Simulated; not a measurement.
# BaTiO3: a test of stability by relaxation, part 3 of 3

This session takes BaTiO3 and sets out to disturb the structure and relax it again and break the symmetry and see whether a relaxation comes back.

DFT r2SCAN, scalar-relativistic, plane waves, PAW. Earlier steps stand in the parts before.

### Step 6. Breaking the symmetry

All atoms moved at random, sigma 0.15 Å a component. Displacements in the unstrained cell, with the mean shift removed:

```
atom  ux (Å)  uy (Å)  uz (Å)
 Ba1  -0.127   0.012  -0.128
 Ti2  -0.057   0.042   0.127
  O3   0.153  -0.182  -0.073
  O4   0.019   0.141   0.095
  O5   0.012  -0.014  -0.021
```

### Step 7. Single point of the disturbed structure

input.yaml reads:

```yaml
crystal:
  lattice:
    - [3.9939696151, 0.0, 0.0]
    - [0.0, 3.9939696151, 0.0]
    - [0.0, 0.0, 3.994103846]
  atoms:
    - { symbol: Ba, position: [-0.0318812401, 0.0031074063, -0.0320927375] }
    - { symbol: Ti, position: [0.4858290017, 0.5106139524, 0.5317758413] }
    - { symbol: O, position: [0.5381997494, 0.454485345, -0.0182210499] }
    - { symbol: O, position: [0.5048472811, 0.0353643659, 0.5238643853] }
    - { symbol: O, position: [0.0030052079, 0.4964289304, 0.4946735609] }
basis:
  ecutwfc: 500
kpoints:
  mp_grid: { grid: [6, 6, 6] }
hamiltonian:
  xc: r2scan
scf:
  occupations: { method: gaussian, width: 0.05 }
output:
  forces: true
  stress: true
  eigenvalues: true
```

Launch:

```sh
$ dft run input.yaml --threads 2 --pin off --max-ram 5120MiB --backend cpu --events-out ev --progress --plain --runs-dir out
```

Standard output, cut to the lines that bear on the results:

```text
Warning: RAYON_NUM_THREADS=2 ignored (pool sized by the plan → 2); use --threads N
[...]
Pseudopotentials: kind: paw
Pseudopotential: Ba, paw, valence charge 10, recommended cutoff 500 eV (meta_gga), Ba.paw
Pseudopotential: Ti, paw, valence charge 12, recommended cutoff 500 eV (meta_gga), Ti.paw
Pseudopotential: O, paw, valence charge 6, recommended cutoff 500 eV (meta_gga), O.paw
Functional definition: r2SCAN
[...]
Crystal: 5 atoms, lattice volume = 63.713 Å³
[...]
  atom   2  Ti    -0.22956040    -0.73666122    -0.78075879
  atom   3  O     -1.16961277     2.00207927     0.61222466
  atom   4  O     -0.40148263    -2.01364796    -1.04016632
  atom   5  O      0.69251887     0.86674554    -0.14655154
[...]
--- Stress (GPa, compression-positive) ---
        4.849301      -1.153969       0.633897
       -1.153969       5.502433       2.452440
        0.633898       2.452440       7.508506
  P = ⅓ Tr σ = 5.9534 GPa (59.534 kbar)
--- Band table (eV; the first three rows and the last of 112) ---
[... band rows left out ...]
[...]
```

Wall time 81 s (2 threads of AMD EPYC (Zen 3), shared host); peak memory 0.56 GiB.

### Step 8. Relaxation of the disturbed structure

input.yaml, as its differences from that of step 7:

```diff
@@ -23 +23,6 @@
   eigenvalues: true
+relax:
+  adjacent_minimum: "off"
+  f_tol: 0.01
+  max_steps: 80
+  cell: { stress_tol: 0.1 }
```

Launch:

```sh
$ dft run input.yaml --threads 2 --pin off --max-ram 5120MiB --backend cpu --events-out ev --progress --plain --runs-dir out
```

Standard output:

```text
Warning: RAYON_NUM_THREADS=2 ignored (pool sized by the plan → 2); use --threads N
[... 11 set-up lines as earlier in the session ...]
Crystal: 5 atoms, lattice volume = 63.713 Å³
Basis set: ecut = 500 eV, 1647 PW (Γ), exchange–correlation on 120×120×120 points (64 copies of the dense FFT grid, shifted against one another)
Bands: 25, of which v1, the nominal top of the filled ones, is band 20 counted from 1 (19 counted from 0)
[... 2 set-up lines as earlier in the session ...]
k-points: 112 of 216 (time reversal used)
[... 13 set-up lines as earlier in the session ...]
SCF iter   1: F=—  HF=-10183.050821 eV  |F-HF|=—  |Δ(HF+E_count)|=         —  Δρ=2.15e-2  dr2=3.68e-1  dr2_τ=2.63e-1  ethr=1.77e-3  ⟨swp⟩=6.1  Hψ=14090  notcnv=0
preconditioner: auto → Resta (q_TF=auto, 2.525 Å⁻¹)  ε∞=5.0  [insulator: Δε(μ)=2.922 eV  Ē_g=13.092 eV  σ=0.050 eV  W_gap=1.00  n_scr=18 (ndim 8)  ℏωp=26.3 eV  f_vac=0.000  D(μ)=0.00/eV (n_scr^D=0)  ε∞_Penn≈5.0]
SCF iter   2: F=—  HF=-10183.170577 eV  |F-HF|=—  |Δ(HF+E_count)|=   1.20e-1  Δρ=1.11e-2  dr2=4.89e-2  dr2_τ=2.02e-2  ethr=9.19e-4  ⟨swp⟩=3.4  Hψ=6426  notcnv=0  defer=112
SCF iter   3: F=—  HF=-10183.164199 eV  |F-HF|=—  |Δ(HF+E_count)|=   6.38e-3  Δρ=3.63e-3  dr2=5.66e-3  dr2_τ=4.38e-4  ethr=1.22e-4  ⟨swp⟩=2.0  Hψ=4144  notcnv=0  defer=112
SCF iter   4: F=—  HF=-10183.163570 eV  |F-HF|=—  |Δ(HF+E_count)|=   6.29e-4  Δρ=1.57e-3  dr2=1.18e-3  dr2_τ=1.63e-4  ethr=1.42e-5  ⟨swp⟩=2.0  Hψ=4900  notcnv=0  defer=112
SCF iter   5: F=—  HF=-10183.163398 eV  |F-HF|=—  |Δ(HF+E_count)|=   1.72e-4  Δρ=3.71e-4  dr2=7.10e-5  dr2_τ=5.40e-6  ethr=2.95e-6  ⟨swp⟩=2.3  Hψ=3581  notcnv=0  defer=112
SCF iter   6: F=—  HF=-10183.163397 eV  |F-HF|=—  |Δ(HF+E_count)|=   8.56e-7  Δρ=1.64e-4  dr2=1.48e-5  dr2_τ=2.08e-6  ethr=1.77e-7  ⟨swp⟩=2.0  Hψ=4198  notcnv=0  defer=112
SCF iter   7: F=—  HF=-10183.163395 eV  |F-HF|=—  |Δ(HF+E_count)|=   1.94e-6  Δρ=5.88e-5  dr2=2.41e-6  dr2_τ=1.32e-7  ethr=3.71e-8  ⟨swp⟩=2.0  Hψ=3895  notcnv=0  defer=112
SCF iter   8: F=—  HF=-10183.163395 eV  |F-HF|=—  |Δ(HF+E_count)|=   1.75e-7  Δρ=1.53e-5  dr2=1.67e-7  dr2_τ=1.29e-8  ethr=6.04e-9  ⟨swp⟩=2.1  Hψ=3838  notcnv=0  defer=112
SCF iter   9: F=-10183.163395 eV  HF=-10183.163395 eV  |F-HF|=3.45e-9  |Δ(HF+E_count)|=   2.08e-8  Δρ=2.77e-6  dr2=4.84e-9  dr2_τ=2.77e-10  ethr=2.50e-10  ⟨swp⟩=9.2  Hψ=12911  notcnv=0
SCF 1 converged in 9 iterations: F = -10183.163395 eV  dr2 = 4.84e-9
relax step   1: F+E_penalty+E_count = -10183.16339520 eV  Δ(F+E_penalty+E_count) = +0.000e0 eV  max|allowed force component| = 2.014e0 eV/Å  Δτ_max = 0.0000 Å  P = +5.953 GPa  Ω = 63.713 Å³  (9 SCF iters, dr2 threshold 1.00e-7 eV, accepted)
Crystal: 5 atoms, lattice volume = 65.210 Å³
Basis set: ecut = 500 eV, 1677 PW (Γ), exchange–correlation on 120×120×120 points (64 copies of the dense FFT grid, shifted against one another)
[... 2 set-up lines as earlier in the session ...]
iter 1 solved again at ethr=5.79e-4 eV; its pass at ethr=3.10e-3 eV (dr2=2.32e-1 eV) is discarded
SCF iter   1: F=—  HF=-10183.367230 eV  |F-HF|=—  |Δ(HF+E_count)|=         —  Δρ=1.86e-2  dr2=2.33e-1  dr2_τ=3.00e0  ethr=5.79e-4  ⟨swp⟩=1.0  Hψ=15413  notcnv=0
preconditioner: auto → Resta (q_TF=auto, 2.515 Å⁻¹)  ε∞=5.3  [insulator: Δε(μ)=2.381 eV  Ē_g=12.557 eV  σ=0.050 eV  W_gap=1.00  n_scr=18 (ndim 8)  ℏωp=26.0 eV  f_vac=0.000  D(μ)=0.00/eV (n_scr^D=0)  ε∞_Penn≈5.3]
SCF iter   2: F=—  HF=-10183.778318 eV  |F-HF|=—  |Δ(HF+E_count)|=   4.11e-1  Δρ=9.36e-3  dr2=6.11e-2  dr2_τ=3.72e-3  ethr=5.79e-4  ⟨swp⟩=2.1  Hψ=5189  notcnv=0
SCF iter   3: F=—  HF=-10183.771393 eV  |F-HF|=—  |Δ(HF+E_count)|=   6.92e-3  Δρ=3.03e-3  dr2=7.05e-3  dr2_τ=5.54e-4  ethr=1.53e-4  ⟨swp⟩=2.1  Hψ=4713  notcnv=0
SCF iter   4: F=—  HF=-10183.770900 eV  |F-HF|=—  |Δ(HF+E_count)|=   4.93e-4  Δρ=1.56e-3  dr2=1.58e-3  dr2_τ=1.19e-4  ethr=1.76e-5  ⟨swp⟩=2.7  Hψ=5103  notcnv=0  defer=1
SCF iter   5: F=—  HF=-10183.771001 eV  |F-HF|=—  |Δ(HF+E_count)|=   1.01e-4  Δρ=9.57e-4  dr2=6.41e-4  dr2_τ=6.39e-5  ethr=3.94e-6  ⟨swp⟩=2.0  Hψ=4316  notcnv=0  defer=1
SCF iter   6: F=—  HF=-10183.770979 eV  |F-HF|=—  |Δ(HF+E_count)|=   2.21e-5  Δρ=3.57e-4  dr2=6.12e-5  dr2_τ=9.64e-6  ethr=1.60e-6  ⟨swp⟩=2.7  Hψ=4454  notcnv=0  defer=1
SCF iter   7: F=—  HF=-10183.770974 eV  |F-HF|=—  |Δ(HF+E_count)|=   4.16e-6  Δρ=1.33e-4  dr2=9.28e-6  dr2_τ=1.57e-6  ethr=1.53e-7  ⟨swp⟩=2.0  Hψ=4431  notcnv=0  defer=1
SCF iter   8: F=-10183.770974 eV  HF=-10183.770974 eV  |F-HF|=1.94e-7  |Δ(HF+E_count)|=   2.79e-7  Δρ=2.87e-5  dr2=3.68e-7  dr2_τ=3.88e-8  ethr=1.25e-9  ⟨swp⟩=4.6  Hψ=13239  notcnv=0
SCF 2 converged in 8 iterations: F = -10183.770974 eV  dr2 = 3.68e-7
relax step   2: F+E_penalty+E_count = -10183.77097438 eV  Δ(F+E_penalty+E_count) = -6.076e-1 eV  max|allowed force component| = 4.937e-1 eV/Å  Δτ_max = 0.1949 Å  P = -1.124 GPa  Ω = 65.210 Å³  energy of the carried Pulay correction = -6.922e-4 eV  (8 SCF iters, dr2 threshold 5.00e-7 eV, accepted)
Crystal: 5 atoms, lattice volume = 64.920 Å³
Basis set: ecut = 500 eV, 1669 PW (Γ), exchange–correlation on 120×120×120 points (64 copies of the dense FFT grid, shifted against one another)
iter 1 solved again at ethr=4.47e-5 eV; its pass at ethr=3.10e-3 eV (dr2=1.79e-2 eV) is discarded
SCF iter   1: F=—  HF=-10183.801562 eV  |F-HF|=—  |Δ(HF+E_count)|=         —  Δρ=4.75e-3  dr2=1.81e-2  dr2_τ=2.00e-1  ethr=4.47e-5  ⟨swp⟩=1.0  Hψ=14834  notcnv=0
preconditioner: auto → Resta (q_TF=auto, 2.517 Å⁻¹)  ε∞=5.2  [insulator: Δε(μ)=2.453 eV  Ē_g=12.675 eV  σ=0.050 eV  W_gap=1.00  n_scr=18 (ndim 8)  ℏωp=26.1 eV  f_vac=0.000  D(μ)=0.00/eV (n_scr^D=0)  ε∞_Penn≈5.2]
SCF iter   2: F=—  HF=-10183.824749 eV  |F-HF|=—  |Δ(HF+E_count)|=   2.32e-2  Δρ=2.54e-3  dr2=5.79e-3  dr2_τ=2.84e-4  ethr=4.47e-5  ⟨swp⟩=2.0  Hψ=5152  notcnv=0
SCF iter   3: F=—  HF=-10183.823759 eV  |F-HF|=—  |Δ(HF+E_count)|=   9.90e-4  Δρ=1.79e-3  dr2=1.95e-3  dr2_τ=2.52e-4  ethr=1.45e-5  ⟨swp⟩=2.0  Hψ=4755  notcnv=0
SCF iter   4: F=—  HF=-10183.823520 eV  |F-HF|=—  |Δ(HF+E_count)|=   2.39e-4  Δρ=4.45e-4  dr2=1.09e-4  dr2_τ=1.46e-5  ethr=4.87e-6  ⟨swp⟩=2.0  Hψ=4049  notcnv=0
SCF iter   5: F=—  HF=-10183.823575 eV  |F-HF|=—  |Δ(HF+E_count)|=   5.51e-5  Δρ=2.15e-4  dr2=1.87e-5  dr2_τ=2.38e-6  ethr=2.73e-7  ⟨swp⟩=2.8  Hψ=4599  notcnv=0
SCF iter   6: F=—  HF=-10183.823587 eV  |F-HF|=—  |Δ(HF+E_count)|=   1.24e-5  Δρ=1.28e-4  dr2=8.43e-6  dr2_τ=1.43e-6  ethr=4.67e-8  ⟨swp⟩=2.0  Hψ=4456  notcnv=0
SCF iter   7: F=-10183.823587 eV  HF=-10183.823586 eV  |F-HF|=1.06e-7  |Δ(HF+E_count)|=   1.04e-6  Δρ=2.32e-5  dr2=1.27e-7  dr2_τ=2.72e-8  ethr=1.25e-9  ⟨swp⟩=3.5  Hψ=12673  notcnv=0
SCF 3 converged in 7 iterations: F = -10183.823587 eV  dr2 = 1.27e-7
relax step   3: F+E_penalty+E_count = -10183.82358652 eV  Δ(F+E_penalty+E_count) = -5.261e-2 eV  max|allowed force component| = 1.580e-1 eV/Å  Δτ_max = 0.0622 Å  P = -0.700 GPa  Ω = 64.920 Å³  energy of the carried Pulay correction = -5.591e-4 eV  (7 SCF iters, dr2 threshold 5.00e-7 eV, accepted)
[... 12 lines left out ...]
relax step   4: F+E_penalty+E_count = -10183.82679616 eV  Δ(F+E_penalty+E_count) = -3.210e-3 eV  max|allowed force component| = 2.775e-1 eV/Å  Δτ_max = 0.0704 Å  P = +1.315 GPa  Ω = 65.325 Å³  energy of the carried Pulay correction = -7.443e-4 eV  (7 SCF iters, dr2 threshold 5.00e-7 eV, accepted)
[... 12 lines left out ...]
relax step   5: F+E_penalty+E_count = -10183.83519261 eV  Δ(F+E_penalty+E_count) = -8.396e-3 eV  max|allowed force component| = 7.481e-2 eV/Å  Δτ_max = 0.0448 Å  P = -0.282 GPa  Ω = 65.082 Å³  energy of the carried Pulay correction = -6.334e-4 eV  (7 SCF iters, dr2 threshold 5.00e-7 eV, accepted)
[... 12 lines left out ...]
relax step   6: F+E_penalty+E_count = -10183.83658533 eV  Δ(F+E_penalty+E_count) = -1.393e-3 eV  max|allowed force component| = 1.757e-2 eV/Å  Δτ_max = 0.0175 Å  P = -0.091 GPa  Ω = 65.232 Å³  energy of the carried Pulay correction = -7.022e-4 eV  (7 SCF iters, dr2 threshold 3.72e-7 eV, accepted)
[... 12 lines left out ...]
relax step   7: F+E_penalty+E_count = -10183.83691061 eV  Δ(F+E_penalty+E_count) = -3.253e-4 eV  max|allowed force component| = 2.732e-3 eV/Å  Δτ_max = 0.0102 Å  P = +0.089 GPa  Ω = 65.103 Å³  energy of the carried Pulay correction = -6.430e-4 eV  (7 SCF iters, dr2 threshold 7.05e-8 eV, accepted)
[... 10 lines left out ...]
relax step   8: F+E_penalty+E_count = -10183.83692141 eV  Δ(F+E_penalty+E_count) = -1.080e-5 eV  max|allowed force component| = 3.597e-4 eV/Å  Δτ_max = 0.0032 Å  P = +0.004 GPa  Ω = 65.143 Å³  energy of the carried Pulay correction = -6.614e-4 eV  (6 SCF iters, dr2 threshold 4.68e-8 eV, accepted)
[... 1 set-up line as earlier in the session ...]
iter 1 solved again at ethr=2.95e-8 eV; its pass at ethr=3.10e-3 eV (dr2=1.18e-5 eV) is discarded
SCF iter   1: F=—  HF=-10183.837496 eV  |F-HF|=—  |Δ(HF+E_count)|=         —  Δρ=1.15e-4  dr2=3.29e-7  dr2_τ=1.25e-6  ethr=2.95e-8  ⟨swp⟩=3.0  Hψ=22074  notcnv=0
preconditioner: auto → Resta (q_TF=auto, 2.515 Å⁻¹)  ε∞=5.1  [insulator: Δε(μ)=2.866 eV  Ē_g=12.786 eV  σ=0.050 eV  W_gap=1.00  n_scr=18 (ndim 8)  ℏωp=26.0 eV  f_vac=0.000  D(μ)=0.00/eV (n_scr^D=0)  ε∞_Penn≈5.1]
SCF iter   2: F=—  HF=-10183.837521 eV  |F-HF|=—  |Δ(HF+E_count)|=   2.50e-5  Δρ=5.84e-5  dr2=9.02e-8  dr2_τ=9.23e-7  ethr=8.24e-10  ⟨swp⟩=2.0  Hψ=4711  notcnv=0
SCF iter   3: F=—  HF=-10183.837527 eV  |F-HF|=—  |Δ(HF+E_count)|=   6.72e-6  Δρ=5.42e-6  dr2=8.67e-9  dr2_τ=4.34e-9  ethr=2.26e-10  ⟨swp⟩=2.0  Hψ=4591  notcnv=0
SCF iter   4: F=—  HF=-10183.837527 eV  |F-HF|=—  |Δ(HF+E_count)|=   1.67e-8  Δρ=1.23e-6  dr2=4.80e-10  dr2_τ=2.23e-10  ethr=2.17e-11  ⟨swp⟩=2.0  Hψ=4415  notcnv=0
SCF iter   5: F=-10183.837527 eV  HF=-10183.837527 eV  |F-HF|=3.80e-10  |Δ(HF+E_count)|=  4.44e-10  Δρ=5.71e-7  dr2=7.48e-11  dr2_τ=5.52e-11  ethr=1.00e-12  ⟨swp⟩=4.5  Hψ=10610  notcnv=0
SCF 9 converged in 5 iterations: F = -10183.837527 eV  dr2 = 7.48e-11
relax step   9: F+E_penalty+E_count = -10183.83752728 eV  Δ(F+E_penalty+E_count) = -6.059e-4 eV  max|allowed force component| = 5.709e-4 eV/Å  Δτ_max = 0.0000 Å  P = -0.006 GPa  Ω = 65.143 Å³  stress off target by 1.02e-2 GPa  SCF on the basis re-selected at this cell (its energy is not comparable with the rows above)  (5 SCF iters)
basis re-selected at this cell: Δ(F+E_penalty+E_count) = -6.059e-4 eV, ΔP = -0.010 GPa vs the last step (what re-selecting the basis moved, of the pressure what is left beyond the Pulay correction that the steps carried, after the strain that the cell walked since its last selection, with what the two solves' SCF thresholds leave and, on support functions, any second-order correction that the steps lacked; it is no measure of the basis error at this ecutwfc). This SCF's stress stands 1.02e-2 GPa from its target on what of the cell is left free (relax.cell.stress_tol is 1.00e-1 GPa) and its largest allowed force component is 5.71e-4 eV/Å (relax.f_tol is 1.00e-2 eV/Å): within both
SCF converged after 5 iterations
Free energy (F): -10183.837527 eV
Harris-Foulkes:  -10183.837527 eV  (|F-HF|=3.80e-10)
Internal energy: -10183.837527 eV  (E = F + TS)
E sigma→0 (E₀):  -10183.837527 eV
Fermi energy:    11.137082 eV
--- Per-component energies (eV) ---
  E_band       = -181.824853
  E_kinetic    = 974.148241
  E_local      = -2139.658155  (includes V_loc(G=0)·N_el)
  E_nonlocal   = 199.851977
  E_hartree    = 836.328759
  E_xc         = -475.243896
  E_vxc        = -604.267649  (∫ρ·V_xc dr)
  E_paw        = -6785.309083  (= ΣΔE_a)
  E_vpaw       = -321.424869  (= ΣTr[D̂ρ^β])
  E_aug_tail   = 0.003172  (compensation charges beyond the density's cutoff)
  E_vtau       = 36.864801  (kinetic-family band-sum trace: ∫τ·v_τ [+ j·A + Jᵃ·Aᵃ] dr)
  E_ewald      = -2793.679678
  E_core_change = -0.278864  (= ΣΔE_core)
  E_smearing   = -0.000000  (= −TS)
  E_closure    = 0.000000  (closes the sum)
  Σ components = -10183.837527   (vs F -10183.837527, Δ=0.00e0)
--- Forces (eV/Å), atoms counted from 1 ---
  atom   1  Ba    -0.00007130    -0.00016564    -0.00000905
  atom   2  Ti    -0.00027422    -0.00058106     0.00006638
  atom   3  O      0.00008111     0.00021866    -0.00002829
  atom   4  O      0.00002533     0.00033593    -0.00000398
  atom   5  O      0.00019147     0.00014125     0.00001219
  max |Σ_I F_I| component: 5.09e-5 eV/Å
--- Stress (GPa, compression-positive) ---
       -0.005181       0.000616      -0.000373
        0.000616      -0.004143      -0.000600
       -0.000373      -0.000599      -0.010095
  P = ⅓ Tr σ = -0.0065 GPa (-0.065 kbar)
--- Band table (eV; the first three rows and the last of 112) ---
  k-point 0: bands = ["-48.7868", "-23.9805", "-23.9798", "-23.9768", "-15.6199", "-8.0094", "-7.3857", "-7.3849", "-0.3902", "-0.3895", "-0.3892", "7.4734", "7.4740", "7.4796", "8.3454", "8.3461", "8.6194", "9.1581", "9.2805", "9.2806", "12.5700", "12.5733", "12.7267", "14.5769", "14.5777"]
  k-point 1: bands = ["-48.7866", "-23.9932", "-23.9793", "-23.9770", "-15.5902", "-8.0262", "-7.3776", "-7.3580", "-0.3514", "-0.3503", "-0.2989", "7.0247", "7.4049", "7.4210", "8.1049", "8.1268", "8.4648", "8.7657", "9.1682", "9.2146", "12.6073", "12.9063", "12.9380", "14.5734", "15.1948"]
  k-point 2: bands = ["-48.7862", "-24.0197", "-23.9783", "-23.9760", "-15.5296", "-8.1368", "-7.3629", "-7.2110", "-0.2731", "-0.2679", "-0.1187", "6.1940", "7.1920", "7.2100", "7.7970", "7.8100", "8.1704", "8.2970", "8.8887", "8.9577", "12.6795", "13.5099", "13.6287", "14.5587", "15.9777"]
  k-point 111: bands = ["-48.7843", "-24.0282", "-24.0277", "-24.0242", "-15.3575", "-7.1874", "-7.1719", "-7.1707", "-1.0687", "-1.0678", "-1.0578", "5.3882", "6.0344", "6.0349", "7.3549", "7.3558", "7.4059", "9.6807", "9.6825", "9.7042", "14.3784", "14.5549", "14.5562", "16.9607", "16.9633"]
--- Relaxed structure (8 steps of the walk, 8 accepted, 1 SCFs on fresh bases) ---
  F+E_penalty+E_count = -10183.83752728 eV   max|allowed force component| = 5.709e-4 eV/Å   (the final SCF, on the basis selected at the relaxed cell)
  cell:  # Å, volume = 65.1432 Å³
    - [4.023541624626208, 0.007167402412449422, -0.007271718232782418]
    - [0.007167402412449422, 4.022987984130898, -0.007229138705897323]
    - [-0.007271962623545743, -0.0072293816656311795, 4.024536546911987]
  atoms:
    - { symbol: Ba, position: [-0.007032339061332652, -0.006990478436571963, 0.007098713178432297] }
    - { symbol: Ti, position: [0.4795150537349491, 0.47960242647315265, 0.5206281328545829] }
    - { symbol: O, position: [0.5059503949467976, 0.505931570608272, -0.015685669493091452] }
    - { symbol: O, position: [0.506005689087278, 0.015487615840916555, 0.49397027847783903] }
    - { symbol: O, position: [0.015561201292308003, 0.5059688655142309, 0.4939885450822375] }
```

Run time: 11 min. Hardware: 2 threads of AMD EPYC (Zen 3), shared host; peak memory 0.6 GiB.

Step by step:

```csv
step,E - E(step 1) (eV/cell),largest force component (eV/Å),pressure (GPa),volume (Å³)
1,0.0000,2.0136,5.95,63.71
2,-0.6076,0.4937,-1.12,65.21
3,-0.6602,0.1580,-0.70,64.92
4,-0.6634,0.2775,1.31,65.32
5,-0.6718,0.0748,-0.28,65.08
6,-0.6732,0.0176,-0.09,65.23
7,-0.6735,0.0027,0.09,65.10
8,-0.6735,0.0004,0.00,65.14
9,-0.6741,0.0006,-0.01,65.14
```

Step 1 is the start. Step 9 repeats the geometry before it on a plane-wave basis chosen anew for that cell, so its energy need not be comparable with the rows above.

|  | before | after | change |
| --- | --- | --- | --- |
| a (Å) | 3.994 | 4.024 | +0.7 % |
| b (Å) | 3.994 | 4.023 | +0.7 % |
| c (Å) | 3.994 | 4.025 | +0.8 % |
| α (°) | 90.00 | 90.21 | +0.2 % |
| β (°) | 90.00 | 90.21 | +0.2 % |
| γ (°) | 90.00 | 89.80 | -0.2 % |
| volume (Å³/atom) | 12.74 | 13.03 | +2.2 % |
| shortest distance (Å) | 1.823 | 1.871 | +2.6 % |
| space group (0.01 Å) | P1 | R3m | changed |

### Step 9. What came out

This closing draws on all 3 parts. Changes of volume or cell count from the first structure of part 1.

| quantity | value |
| --- | --- |
| cost of the disturbance (test of stability by relaxation, step 3) | 6.8 meV/atom |
| end of the relaxation, from the reference (test of stability by relaxation, step 3) | -8.8 meV/atom |
| final space group (test of stability by relaxation, step 3) | R3m (tolerance 0.05 Å; reference Pm-3m) |
| volume change (test of stability by relaxation, step 3) | +2.21 % |
| cost of the disturbance (test of stability by relaxation, step 6) | 126.0 meV/atom |
| end of the relaxation, from the reference (test of stability by relaxation, step 6) | -8.8 meV/atom |
| final space group (test of stability by relaxation, step 6) | R3m (tolerance 0.05 Å; reference Pm-3m) |
| volume change (test of stability by relaxation, step 6) | +2.24 % |

In words: Test of stability by relaxation, step 3: it ends 8.8 meV/atom below the reference in R3m: the more symmetric structure was not the lowest nearby. Test of stability by relaxation, step 6: it ends 8.8 meV/atom below the reference in R3m: the more symmetric structure was not the lowest nearby.
